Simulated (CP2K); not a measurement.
MoRh:

```
Rh Mo
1.0
     2.79543    0.00000    0.00000
    -1.39772    2.42092    0.00000
     0.00000    0.00000    4.43737
Rh Mo
1 1
Direct
  0.33333 0.66667 0.00000
  0.00000 0.00000 0.50000
```

The cell comes from a database or a generator and needn't be the stable form of this composition.

| Quantity | Value |
| --- | --- |
| Program | CP2K 2026.2 |
| Task | single point |
| Functional | PBEsol |
| Potentials or basis | POTENTIAL_UZH Rh GTH-PBE-q17, Mo GTH-PBE-q14; TZVP-MOLOPT-PBE-GTH basis |
| Density cutoff | 6123 eV |
| k mesh | 11 × 11 × 6 |
| Occupations | fermi-dirac, width 0.05 eV |
| Spin | no spin polarisation |

On this cell: pressure -10.3 GPa; largest force under 0.003 eV/Å; band gap on the k mesh none (metal or under the smearing width).

The same run follows on a disturbed copy (atoms moved at random, drawn with an rms of 0.05 Å):

```
Rh Mo
1.0
     2.79543    0.00000    0.00000
    -1.39772    2.42092    0.00000
     0.00000    0.00000    4.43737
Rh Mo
1 1
Cartesian
  -0.0640 1.6546 0.0079
  0.0171 -0.0153 2.2377
```

Question: What does the disturbed cell give?

Answer: The energy (extrapolated to zero smearing) moves by +9.6 meV/atom; pressure -10.0 GPa; largest force 0.405 eV/Å; band gap on the k mesh none (metal or under the smearing width).

Forces in eV/Å, atoms in the order of the input:
```
Rh   0.324 -0.230  0.073
Mo  -0.324  0.230 -0.074
```

Stress tensor (GPa, compression positive):
```
 -9.98  -0.91   0.12
 -0.91 -11.29  -0.08
  0.12  -0.08  -8.67
```

Caveats: the potentials were made for another functional, which shifts forces and pressure; the basis of atomic orbitals isn't converged, which shifts pressures, moduli and gaps.

Timing: of two timed runs behind this (PBEsol single point; inputs of 2 atoms), the shorter needed 2.4 min of wall time and the longer 3.6 min, on one thread of Arm Neoverse V1. Launch command: `OMP_NUM_THREADS=1 cp2k.psmp -i morh_scf.inp -o morh_scf.out`. The hosts were shared, so the times are rough.
